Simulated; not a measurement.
# RuS2 (Laurite): from the listed structure to its properties, part 2 of 3

This session takes RuS2 (Laurite) and sets out to find the equilibrium cell.

DFT PBE, scalar-relativistic, plane waves, PAW.

## Step 3: The relaxation

The input, input.yaml:

```yaml
crystal:
  lattice:
    - [5.6106, 0.0, 0.0]
    - [0.0, 5.6106, 0.0]
    - [0.0, 0.0, 5.6106]
  atoms:
    - { symbol: Ru, position: [0.0, 0.0, 0.0] }
    - { symbol: Ru, position: [0.5, 0.0, 0.5] }
    - { symbol: Ru, position: [0.5, 0.5, 0.0] }
    - { symbol: Ru, position: [0.0, 0.5, 0.5] }
    - { symbol: S, position: [0.38831, 0.38831, 0.38831] }
    - { symbol: S, position: [0.11169, 0.61169, 0.88831] }
    - { symbol: S, position: [0.88831, 0.11169, 0.61169] }
    - { symbol: S, position: [0.61169, 0.88831, 0.11169] }
    - { symbol: S, position: [0.61169, 0.61169, 0.61169] }
    - { symbol: S, position: [0.88831, 0.38831, 0.11169] }
    - { symbol: S, position: [0.11169, 0.88831, 0.38831] }
    - { symbol: S, position: [0.38831, 0.11169, 0.88831] }
basis:
  ecutwfc: 420
kpoints:
  mp_grid: { grid: [6, 6, 6] }
hamiltonian:
  xc: pbe
scf:
  occupations: { method: gaussian, width: 0.02 }
output:
  forces: true
  stress: true
  eigenvalues: true
relax:
  adjacent_minimum: "off"
  f_tol: 0.005
  max_steps: 80
  cell: { stress_tol: 0.05 }
```

On the command line:

```sh
dft run input.yaml --threads 8 --pin off --max-ram 22528MiB --backend cpu --events-out ev --progress --plain --runs-dir out
```

What it wrote:

```text
Warning: RAYON_NUM_THREADS=8 ignored (pool sized by the plan → 8); use --threads N
Engine: dft, x86_64-unknown-linux-gnu
Pseudopotentials: kind: paw
Pseudopotential: Ru, paw, valence charge 16, recommended cutoff 420 eV (normal), Ru.paw
Pseudopotential: S, paw, valence charge 6, recommended cutoff 420 eV (normal), S.paw
Functional definition: PBE
  parameter kappa = 0.804
  parameter beta = 0.06672455060314922
  exchange = pbe_x(kappa = kappa, mu = beta*pi^2/3)
  correlation = pbe_c(beta = beta)
Crystal: 12 atoms, lattice volume = 176.615 Å³
Basis set: ecut = 420 eV, 3407 PW (Γ), exchange–correlation on 80×80×80 points (8 copies of the dense FFT grid, shifted against one another)
Bands: 68, of which v1, the nominal top of the filled ones, is band 56 counted from 1 (55 counted from 0)
Symmetry: 24 space group operations
Space group: Pa-3 (ITA 205), of the structure as read, at distance tolerance 5.6e-5 Å
k-points: 24 of 216
Non-local potential: Ru, projectors of the file, l = 0: 3, l = 1: 2, l = 2: 2, l = 3: 1
Non-local potential: S, projectors of the file, l = 0: 2, l = 1: 2, l = 2: 2
PAW form: soft (Blöchl's): semilocal exchange-correlation on the pseudo side does not see the compensation charge
PAW one-centre angular grid: Ru, 590 points (default); XC on 64 Gauss nodes
PAW one-centre angular grid: S, 110 points (default); XC on 64 Gauss nodes
Initial density: superposition of atomic densities (neutral atoms: chi_scale 0, normalization atom), corrected by the library's trained network
Initial wavefunctions: pseudopotential atomic-orbital guess
Functional: x = pbe(κ = 0.804, μ = 0.2195149727645171), c = pbe(β = 0.06672455060314922)
SCF iter   1: F=—  HF=-30737.953711 eV  |F-HF|=—  |Δ(HF+E_count)|=         —  Δρ=2.45e-3  dr2=9.24e-3  ethr=1.77e-3  ⟨swp⟩=6.4  Hψ=6295  notcnv=0
preconditioner: auto → Resta (q_TF=auto, 2.529 Å⁻¹)  ε∞=10.1  [insulator: Δε(μ)=0.777 eV  Ē_g=8.288 eV  σ=0.020 eV  W_gap=1.00  n_scr=56 (ndim 8)  ℏωp=25.0 eV  f_vac=0.000  D(μ)=0.00/eV (n_scr^D=0)  ε∞_Penn≈10.1]
SCF iter   2: F=—  HF=-30737.951602 eV  |F-HF|=—  |Δ(HF+E_count)|=   2.11e-3  Δρ=1.26e-3  dr2=1.67e-3  ethr=8.25e-6  ⟨swp⟩=2.1  Hψ=3247  notcnv=0  defer=56
SCF iter   3: F=—  HF=-30737.952541 eV  |F-HF|=—  |Δ(HF+E_count)|=   9.38e-4  Δρ=2.25e-4  dr2=7.76e-5  ethr=1.49e-6  ⟨swp⟩=2.0  Hψ=2262  notcnv=0  defer=56
SCF iter   4: F=—  HF=-30737.951712 eV  |F-HF|=—  |Δ(HF+E_count)|=   8.29e-4  Δρ=7.22e-5  dr2=8.62e-6  ethr=6.93e-8  ⟨swp⟩=2.3  Hψ=2343  notcnv=0  defer=56
iter 5 did not close the SCF: its close was put off for the readings that it lacked (scf_convergence_deferred on its scf_iter line)
SCF iter   5: F=-30737.951713 eV  HF=-30737.951713 eV  |F-HF|=2.72e-8  |Δ(HF+E_count)|=   9.06e-7  Δρ=7.29e-6  dr2=5.47e-8  ethr=7.69e-9  ⟨swp⟩=2.0  Hψ=2356  notcnv=0  defer=56
SCF iter   6: F=-30737.951713 eV  HF=-30737.951713 eV  |F-HF|=1.06e-9  |Δ(HF+E_count)|=   4.02e-8  Δρ=1.36e-6  dr2=2.01e-9  ethr=4.88e-11  ⟨swp⟩=6.4  Hψ=7016  notcnv=0
SCF 1 converged in 6 iterations: F = -30737.951713 eV  dr2 = 2.01e-9
relax step   1: F+E_penalty+E_count = -30737.95171301 eV  Δ(F+E_penalty+E_count) = +0.000e0 eV  max|allowed force component| = 1.486e-1 eV/Å  Δτ_max = 0.0000 Å  P = +3.717 GPa  Ω = 176.615 Å³  (6 SCF iters, dr2 threshold 1.00e-7 eV, accepted)
Crystal: 12 atoms, lattice volume = 179.877 Å³
Basis set: ecut = 420 eV, 3431 PW (Γ), exchange–correlation on 80×80×80 points (8 copies of the dense FFT grid, shifted against one another)
Initial density: handed on by an earlier stage of this run
Initial wavefunctions: those handed on with the density
iter 1 solved again at ethr=1.77e-6 eV; its pass at ethr=3.10e-3 eV (dr2=1.98e-3 eV) is discarded
SCF iter   1: F=—  HF=-30737.998367 eV  |F-HF|=—  |Δ(HF+E_count)|=         —  Δρ=1.36e-3  dr2=2.06e-3  ethr=1.77e-6  ⟨swp⟩=2.1  Hψ=8055  notcnv=0
preconditioner: auto → Resta (q_TF=auto, 2.521 Å⁻¹)  ε∞=10.2  [insulator: Δε(μ)=0.728 eV  Ē_g=8.147 eV  σ=0.020 eV  W_gap=1.00  n_scr=56 (ndim 8)  ℏωp=24.8 eV  f_vac=0.000  D(μ)=0.00/eV (n_scr^D=0)  ε∞_Penn≈10.2]
SCF iter   2: F=—  HF=-30737.998205 eV  |F-HF|=—  |Δ(HF+E_count)|=   1.62e-4  Δρ=7.95e-4  dr2=7.40e-4  ethr=1.77e-6  ⟨swp⟩=1.0  Hψ=1632  notcnv=0
SCF iter   3: F=—  HF=-30737.997275 eV  |F-HF|=—  |Δ(HF+E_count)|=   9.29e-4  Δρ=9.65e-5  dr2=1.65e-5  ethr=6.61e-7  ⟨swp⟩=2.1  Hψ=2560  notcnv=0
iter 4 did not close the SCF: its close was put off for the readings that it lacked (scf_convergence_deferred on its scf_iter line)
SCF iter   4: F=-30737.997284 eV  HF=-30737.997284 eV  |F-HF|=5.87e-7  |Δ(HF+E_count)|=   8.30e-6  Δρ=2.77e-5  dr2=1.00e-6  ethr=1.47e-8  ⟨swp⟩=2.6  Hψ=2580  notcnv=0
iter 5 did not close the SCF: its close was put off for the readings that it lacked (scf_convergence_deferred on its scf_iter line)
SCF iter   5: F=-30737.997285 eV  HF=-30737.997285 eV  |F-HF|=1.80e-8  |Δ(HF+E_count)|=   8.35e-7  Δρ=3.62e-6  dr2=1.62e-8  ethr=8.94e-10  ⟨swp⟩=2.0  Hψ=2591  notcnv=0
SCF iter   6: F=-30737.997285 eV  HF=-30737.997285 eV  |F-HF|=8.88e-10  |Δ(HF+E_count)|=   2.09e-8  Δρ=7.78e-7  dr2=8.96e-10  ethr=1.45e-11  ⟨swp⟩=1.1  Hψ=4697  notcnv=0
SCF 2 converged in 6 iterations: F = -30737.997285 eV  dr2 = 8.96e-10
relax step   2: F+E_penalty+E_count = -30737.99728461 eV  Δ(F+E_penalty+E_count) = -4.557e-2 eV  max|allowed force component| = 1.160e-1 eV/Å  Δτ_max = 0.0029 Å  P = +0.370 GPa  Ω = 179.877 Å³  energy of the carried Pulay correction = -7.299e-4 eV  (6 SCF iters, dr2 threshold 1.20e-6 eV, accepted)
Crystal: 12 atoms, lattice volume = 180.283 Å³
Basis set: ecut = 420 eV, 3575 PW (Γ), exchange–correlation on 80×80×80 points (8 copies of the dense FFT grid, shifted against one another)
iter 1 solved again at ethr=1.37e-6 eV; its pass at ethr=3.10e-3 eV (dr2=1.53e-3 eV) is discarded
SCF iter   1: F=—  HF=-30738.007959 eV  |F-HF|=—  |Δ(HF+E_count)|=         —  Δρ=1.25e-3  dr2=1.47e-3  ethr=1.37e-6  ⟨swp⟩=2.0  Hψ=6885  notcnv=0
preconditioner: auto → Resta (q_TF=auto, 2.520 Å⁻¹)  ε∞=10.3  [insulator: Δε(μ)=0.626 eV  Ē_g=8.112 eV  σ=0.020 eV  W_gap=1.00  n_scr=56 (ndim 8)  ℏωp=24.7 eV  f_vac=0.000  D(μ)=0.00/eV (n_scr^D=0)  ε∞_Penn≈10.3]
SCF iter   2: F=—  HF=-30738.007827 eV  |F-HF|=—  |Δ(HF+E_count)|=   1.33e-4  Δρ=6.35e-4  dr2=3.24e-4  ethr=1.31e-6  ⟨swp⟩=1.0  Hψ=1632  notcnv=0
SCF iter   3: F=—  HF=-30738.006879 eV  |F-HF|=—  |Δ(HF+E_count)|=   9.48e-4  Δρ=8.64e-5  dr2=1.06e-5  ethr=2.89e-7  ⟨swp⟩=1.0  Hψ=1632  notcnv=0
iter 4 did not close the SCF: its close was put off for the readings that it lacked (scf_convergence_deferred on its scf_iter line)
SCF iter   4: F=-30738.006879 eV  HF=-30738.006879 eV  |F-HF|=1.10e-7  |Δ(HF+E_count)|=   2.50e-7  Δρ=1.71e-5  dr2=3.53e-7  ethr=9.46e-9  ⟨swp⟩=2.4  Hψ=2301  notcnv=0
iter 5 did not close the SCF: its close was put off for the readings that it lacked (scf_convergence_deferred on its scf_iter line)
SCF iter   5: F=-30738.006879 eV  HF=-30738.006879 eV  |F-HF|=7.75e-9  |Δ(HF+E_count)|=   1.28e-7  Δρ=3.37e-6  dr2=1.15e-8  ethr=3.16e-10  ⟨swp⟩=2.6  Hψ=2840  notcnv=0
SCF iter   6: F=-30738.006879 eV  HF=-30738.006879 eV  |F-HF|=2.36e-10  |Δ(HF+E_count)|=   9.32e-9  Δρ=5.00e-7  dr2=2.75e-10  ethr=1.03e-11  ⟨swp⟩=1.0  Hψ=4324  notcnv=0
SCF 3 converged in 6 iterations: F = -30738.006879 eV  dr2 = 2.75e-10
relax step   3: F+E_penalty+E_count = -30738.00687925 eV  Δ(F+E_penalty+E_count) = -9.595e-3 eV  max|allowed force component| = 3.625e-2 eV/Å  Δτ_max = 0.0088 Å  P = -0.027 GPa  Ω = 180.283 Å³  energy of the carried Pulay correction = -8.199e-4 eV  (6 SCF iters, dr2 threshold 8.41e-7 eV, accepted)
Crystal: 12 atoms, lattice volume = 180.260 Å³
iter 1 solved again at ethr=3.48e-7 eV; its pass at ethr=3.10e-3 eV (dr2=3.90e-4 eV) is discarded
SCF iter   1: F=—  HF=-30738.008914 eV  |F-HF|=—  |Δ(HF+E_count)|=         —  Δρ=6.22e-4  dr2=3.95e-4  ethr=3.48e-7  ⟨swp⟩=3.0  Hψ=6098  notcnv=0
preconditioner: auto → Resta (q_TF=auto, 2.520 Å⁻¹)  ε∞=10.3  [insulator: Δε(μ)=0.587 eV  Ē_g=8.102 eV  σ=0.020 eV  W_gap=1.00  n_scr=56 (ndim 8)  ℏωp=24.7 eV  f_vac=0.000  D(μ)=0.00/eV (n_scr^D=0)  ε∞_Penn≈10.3]
SCF iter   2: F=—  HF=-30738.008879 eV  |F-HF|=—  |Δ(HF+E_count)|=   3.45e-5  Δρ=3.11e-4  dr2=7.92e-5  ethr=3.48e-7  ⟨swp⟩=1.0  Hψ=1632  notcnv=0
SCF iter   3: F=—  HF=-30738.007953 eV  |F-HF|=—  |Δ(HF+E_count)|=   9.26e-4  Δρ=4.88e-5  dr2=3.36e-6  ethr=7.08e-8  ⟨swp⟩=1.1  Hψ=1675  notcnv=0
SCF iter   4: F=—  HF=-30738.007953 eV  |F-HF|=—  |Δ(HF+E_count)|=   1.46e-7  Δρ=8.57e-6  dr2=9.42e-8  ethr=3.00e-9  ⟨swp⟩=2.2  Hψ=2713  notcnv=0
iter 5 did not close the SCF: its close was put off for the readings that it lacked (scf_convergence_deferred on its scf_iter line)
SCF iter   5: F=-30738.007953 eV  HF=-30738.007953 eV  |F-HF|=2.01e-9  |Δ(HF+E_count)|=   2.45e-8  Δρ=1.82e-6  dr2=4.20e-9  ethr=8.41e-11  ⟨swp⟩=2.5  Hψ=2686  notcnv=0
SCF iter   6: F=-30738.007953 eV  HF=-30738.007953 eV  |F-HF|=1.38e-10  |Δ(HF+E_count)|=   2.42e-9  Δρ=3.31e-7  dr2=1.54e-10  ethr=3.75e-12  ⟨swp⟩=1.8  Hψ=4657  notcnv=0
SCF 4 converged in 6 iterations: F = -30738.007953 eV  dr2 = 1.54e-10
relax step   4: F+E_penalty+E_count = -30738.00795315 eV  Δ(F+E_penalty+E_count) = -1.074e-3 eV  max|allowed force component| = 3.270e-4 eV/Å  Δτ_max = 0.0043 Å  P = +0.002 GPa  Ω = 180.260 Å³  energy of the carried Pulay correction = -8.147e-4 eV  (6 SCF iters, dr2 threshold 8.21e-8 eV, accepted)
Initial wavefunctions: pseudopotential atomic-orbital guess (no wavefunctions were taken with the density)
iter 1 solved again at ethr=2.50e-7 eV; its pass at ethr=3.10e-3 eV (dr2=2.80e-4 eV) is discarded
SCF iter   1: F=—  HF=-30738.009611 eV  |F-HF|=—  |Δ(HF+E_count)|=         —  Δρ=4.43e-5  dr2=3.68e-7  ethr=2.50e-7  ⟨swp⟩=3.0  Hψ=10932  notcnv=0
preconditioner: auto → Resta (q_TF=auto, 2.520 Å⁻¹)  ε∞=10.3  [insulator: Δε(μ)=0.592 eV  Ē_g=8.101 eV  σ=0.020 eV  W_gap=1.00  n_scr=56 (ndim 8)  ℏωp=24.7 eV  f_vac=0.000  D(μ)=0.00/eV (n_scr^D=0)  ε∞_Penn≈10.3]
SCF iter   2: F=—  HF=-30738.008702 eV  |F-HF|=—  |Δ(HF+E_count)|=   9.08e-4  Δρ=2.28e-5  dr2=9.35e-8  ethr=3.29e-10  ⟨swp⟩=2.1  Hψ=2615  notcnv=0
SCF iter   3: F=—  HF=-30738.008704 eV  |F-HF|=—  |Δ(HF+E_count)|=   2.07e-6  Δρ=1.53e-6  dr2=3.03e-9  ethr=8.35e-11  ⟨swp⟩=2.0  Hψ=2976  notcnv=0
SCF iter   4: F=—  HF=-30738.008704 eV  |F-HF|=—  |Δ(HF+E_count)|=   1.92e-9  Δρ=3.85e-7  dr2=1.42e-10  ethr=2.70e-12  ⟨swp⟩=2.5  Hψ=2559  notcnv=0
iter 5 did not close the SCF: its close was put off for the readings that it lacked (scf_convergence_deferred on its scf_iter line)
SCF iter   5: F=-30738.008704 eV  HF=-30738.008704 eV  |F-HF|=0.00e0  |Δ(HF+E_count)|=  1.06e-10  Δρ=7.48e-8  dr2=6.49e-12  ethr=1.00e-12  ⟨swp⟩=1.0  Hψ=1632  notcnv=0
iter 6 did not close the SCF: its close was put off for the readings that it lacked (scf_convergence_deferred on its scf_iter line)
SCF iter   6: F=-30738.008704 eV  HF=-30738.008704 eV  |F-HF|=7.28e-12  |Δ(HF+E_count)|=  7.28e-12  Δρ=1.06e-8  dr2=1.47e-13  ethr=1.00e-12  ⟨swp⟩=1.0  Hψ=1632  notcnv=0
iter 7 did not close the SCF: its close was put off for the readings that it lacked (scf_convergence_deferred on its scf_iter line)
SCF iter   7: F=-30738.008704 eV  HF=-30738.008704 eV  |F-HF|=1.82e-11  |Δ(HF+E_count)|=  3.64e-12  Δρ=2.20e-9  dr2=7.61e-15  ethr=1.00e-12  ⟨swp⟩=1.0  Hψ=1632  notcnv=0
iter 8 did not close the SCF: its close was put off for the readings that it lacked (scf_convergence_deferred on its scf_iter line)
SCF iter   8: F=-30738.008704 eV  HF=-30738.008704 eV  |F-HF|=3.64e-12  |Δ(HF+E_count)|=  7.28e-12  Δρ=6.79e-10  dr2=6.12e-16  ethr=1.00e-12  ⟨swp⟩=1.0  Hψ=1632  notcnv=0
SCF iter   9: F=-30738.008704 eV  HF=-30738.008704 eV  |F-HF|=0.00e0  |Δ(HF+E_count)|=  3.64e-12  Δρ=1.76e-10  dr2=6.82e-17  ethr=1.00e-12  ⟨swp⟩=1.6  Hψ=3406  notcnv=0
SCF 5 converged in 9 iterations: F = -30738.008704 eV  dr2 = 6.82e-17
relax step   5: F+E_penalty+E_count = -30738.00870430 eV  Δ(F+E_penalty+E_count) = -7.511e-4 eV  max|allowed force component| = 3.237e-4 eV/Å  Δτ_max = 0.0000 Å  P = -0.000 GPa  Ω = 180.260 Å³  stress off target by 3.93e-4 GPa  SCF on the basis re-selected at this cell (its energy is not comparable with the rows above)  (9 SCF iters)
basis re-selected at this cell: Δ(F+E_penalty+E_count) = -7.511e-4 eV, ΔP = -0.003 GPa vs the last step (what re-selecting the basis moved, of the pressure what is left beyond the Pulay correction that the steps carried, after the strain that the cell walked since its last selection, with what the two solves' SCF thresholds leave and, on support functions, any second-order correction that the steps lacked; it is no measure of the basis error at this ecutwfc). This SCF's stress stands 3.93e-4 GPa from its target on what of the cell is left free (relax.cell.stress_tol is 5.00e-2 GPa) and its largest allowed force component is 3.24e-4 eV/Å (relax.f_tol is 5.00e-3 eV/Å): within both
SCF converged after 9 iterations
Free energy (F): -30738.008704 eV
Harris-Foulkes:  -30738.008704 eV  (|F-HF|=0.00e0)
Internal energy: -30738.008704 eV  (E = F + TS)
E sigma→0 (E₀):  -30738.008704 eV
Fermi energy:    13.320065 eV
--- Per-component energies (eV) ---
  E_band       = -528.802914
  E_kinetic    = 2928.328368
  E_local      = -8225.778055  (includes V_loc(G=0)·N_el)
  E_nonlocal   = 1602.226187
  E_hartree    = 2879.973983
  E_xc         = -1543.979474
  E_vxc        = -1664.071371  (∫ρ·V_xc dr)
  E_paw        = -18647.602729  (= ΣΔE_a)
  E_vpaw       = -929.455309  (= ΣTr[D̂ρ^β])
  E_aug_tail   = -0.000701  (compensation charges beyond the density's cutoff)
  E_ewald      = -9731.176283
  E_smearing   = -0.000000  (= −TS)
  E_closure    = 0.000000  (closes the sum)
  Σ components = -30738.008704   (vs F -30738.008704, Δ=0.00e0)
--- Forces (eV/Å), atoms counted from 1 ---
  atom   1  Ru     0.00000000    -0.00000000     0.00000000
  atom   2  Ru     0.00000000    -0.00000000     0.00000000
  atom   3  Ru    -0.00000000     0.00000000     0.00000000
  atom   4  Ru    -0.00000000     0.00000000     0.00000000
  atom   5  S      0.00032371     0.00032371     0.00032371
  atom   6  S     -0.00032371    -0.00032371     0.00032371
  atom   7  S      0.00032371    -0.00032371    -0.00032371
  atom   8  S     -0.00032371     0.00032371    -0.00032371
  atom   9  S     -0.00032371    -0.00032371    -0.00032371
  atom  10  S      0.00032371     0.00032371    -0.00032371
  atom  11  S     -0.00032371     0.00032371     0.00032371
  atom  12  S      0.00032371    -0.00032371     0.00032371
  max |Σ_I F_I| component: 6.88e-18 eV/Å
--- Stress (GPa, compression-positive) ---
       -0.000393       0.000000       0.000000
        0.000000      -0.000393      -0.000000
        0.000000      -0.000000      -0.000393
  P = ⅓ Tr σ = -0.0004 GPa (-0.004 kbar)
--- Band table (eV; the first three rows and the last of 24) ---
  k-point 0: bands = ["-58.7897", "-58.7888", "-58.7888", "-58.7888", "-28.9205", "-28.9205", "-28.9205", "-28.9116", "-28.9116", "-28.9087", "-28.9087", "-28.9087", "-28.6931", "-28.6901", "-28.6901", "-28.6901", "-2.9705", "-1.4945", "-1.4945", "-1.4945", "1.1512", "1.1512", "1.1512", "2.1286", "6.3855", "6.3855", "6.3855", "7.9222", "7.9222", "7.9222", "8.1561", "8.1561", "8.1561", "8.5173", "8.6507", "8.6507", "8.7464", "8.7464", "9.0046", "9.0046", "9.0046", "10.6277", "10.6277", "10.6277", "11.4512", "11.4512", "11.4512", "12.2697", "12.2697", "12.4340", "12.4340", "12.4340", "12.4997", "12.4997", "12.4997", "12.8042", "13.6154", "15.5041", "15.5041", "15.5041", "15.5246", "15.5246", "15.5246", "17.7612", "17.7612", "17.7612", "18.0196", "18.0196"]
  k-point 1: bands = ["-58.7896", "-58.7888", "-58.7888", "-58.7888", "-28.9199", "-28.9198", "-28.9198", "-28.9122", "-28.9114", "-28.9092", "-28.9092", "-28.9088", "-28.6929", "-28.6903", "-28.6901", "-28.6901", "-2.8781", "-1.5897", "-1.4589", "-1.4563", "1.1044", "1.1380", "1.1492", "1.9704", "6.4128", "6.4345", "6.4789", "7.5370", "7.6169", "7.8598", "8.0004", "8.1868", "8.2677", "8.4608", "8.5429", "8.6518", "8.7028", "8.7619", "9.2400", "9.4376", "9.5309", "10.3018", "10.3158", "10.9636", "11.5490", "11.7176", "11.7998", "12.1060", "12.2846", "12.3043", "12.4392", "12.4456", "12.4627", "12.5017", "12.6350", "12.8389", "13.9400", "15.2916", "15.3590", "15.4551", "15.5213", "15.6292", "15.7357", "17.3617", "17.5408", "17.5996", "17.6148", "17.8764"]
  k-point 2: bands = ["-58.7895", "-58.7890", "-58.7888", "-58.7888", "-28.9184", "-28.9184", "-28.9182", "-28.9138", "-28.9108", "-28.9106", "-28.9106", "-28.9094", "-28.6924", "-28.6909", "-28.6902", "-28.6902", "-2.6183", "-1.8641", "-1.3821", "-1.3769", "1.0455", "1.0998", "1.1785", "1.6276", "6.4198", "6.4349", "6.5554", "7.0699", "7.2702", "7.7087", "8.2258", "8.2386", "8.3206", "8.3531", "8.4941", "8.7243", "8.7620", "9.0194", "9.6222", "9.6464", "9.8329", "10.0058", "10.4384", "10.8829", "11.7195", "11.8751", "11.9512", "12.1858", "12.2911", "12.2979", "12.3675", "12.4411", "12.5563", "12.7506", "12.8875", "12.9570", "14.6091", "14.9788", "15.3899", "15.5253", "15.5585", "15.7042", "15.9929", "16.3543", "16.9820", "17.1248", "17.3575", "17.5443"]
  k-point 23: bands = ["-58.7890", "-58.7890", "-58.7890", "-58.7890", "-28.9199", "-28.9199", "-28.9199", "-28.9199", "-28.9080", "-28.9080", "-28.9080", "-28.9080", "-28.6909", "-28.6909", "-28.6909", "-28.6909", "-1.4729", "-1.4729", "-1.4729", "-1.4729", "0.5540", "0.5540", "0.5540", "0.5540", "6.5428", "6.5428", "6.5428", "6.5428", "7.8159", "7.8159", "7.8159", "7.8159", "8.0685", "8.0685", "8.0685", "8.0685", "11.1276", "11.1276", "11.1276", "11.1276", "11.3135", "11.3135", "11.3135", "11.3135", "11.4255", "11.4255", "11.4255", "11.4255", "11.5197", "11.5197", "11.5197", "11.5197", "12.3575", "12.3575", "12.3575", "12.3575", "15.1954", "15.1954", "15.1954", "15.1954", "16.4859", "16.4859", "16.4859", "16.4859", "16.7094", "16.7094", "16.7094", "16.7094"]
--- Relaxed structure (4 steps of the walk, 4 accepted, 1 SCFs on fresh bases) ---
  F+E_penalty+E_count = -30738.00870430 eV   max|allowed force component| = 3.237e-4 eV/Å   (the final SCF, on the basis selected at the relaxed cell)
  cell:  # Å, volume = 180.2600 Å³
    - [5.648933421382526, 7.693688892421926e-34, 0.0]
    - [1.0261595484938241e-33, 5.648933421382526, 0.0]
    - [-2.5679065925163143e-34, 0.0, 5.648933421382526]
  atoms:
    - { symbol: Ru, position: [-2.576556690277951e-20, 6.441391725694884e-21, 9.662087588542264e-20] }
    - { symbol: Ru, position: [0.5, 6.4413917256948635e-21, 0.5] }
    - { symbol: Ru, position: [0.5, 0.5, 9.662087588542264e-20] }
    - { symbol: Ru, position: [-2.5765566902779352e-20, 0.5, 0.5] }
    - { symbol: S, position: [0.38666670838481265, 0.38666670838481265, 0.38666670838481265] }
    - { symbol: S, position: [0.11333329161518728, 0.6133332916151872, 0.8866667083848128] }
    - { symbol: S, position: [0.8866667083848128, 0.11333329161518728, 0.6133332916151872] }
    - { symbol: S, position: [0.6133332916151872, 0.8866667083848128, 0.11333329161518728] }
    - { symbol: S, position: [0.6133332916151872, 0.6133332916151872, 0.6133332916151872] }
    - { symbol: S, position: [0.8866667083848128, 0.38666670838481265, 0.11333329161518728] }
    - { symbol: S, position: [0.11333329161518728, 0.8866667083848128, 0.38666670838481265] }
    - { symbol: S, position: [0.38666670838481265, 0.11333329161518728, 0.8866667083848128] }
```

Run time: 52 s. Hardware: 8 threads of an x86-64 CPU, shared host; peak memory 0.98 GiB.

Step by step:

```
step  E - E(step 1) (eV/cell)  largest force component (eV/Å)  pressure (GPa)  volume (Å³)
   1                   0.0000                          0.1486            3.72       176.62
   2                  -0.0456                          0.1160            0.37       179.88
   3                  -0.0552                          0.0362           -0.03       180.28
   4                  -0.0562                          0.0003            0.00       180.26
   5                  -0.0570                          0.0003            0.00       180.26
```

Step 1 is the start. Step 5 repeats the geometry before it on a plane-wave basis chosen anew for that cell, so its energy need not be comparable with the rows above.

|  | before | after | change |
| --- | --- | --- | --- |
| a (Å) | 5.611 | 5.649 | +0.7 % |
| b (Å) | 5.611 | 5.649 | +0.7 % |
| c (Å) | 5.611 | 5.649 | +0.7 % |
| volume (Å³/atom) | 14.72 | 15.02 | +2.1 % |
| shortest distance (Å) | 2.171 | 2.218 | +2.2 % |
| space group (0.01 Å) | Pa-3 | Pa-3 | same |

Forces and stress were held to the start's 24 operations: a distortion of lower symmetry was not tested.

(Continued in part 3 of 3.)
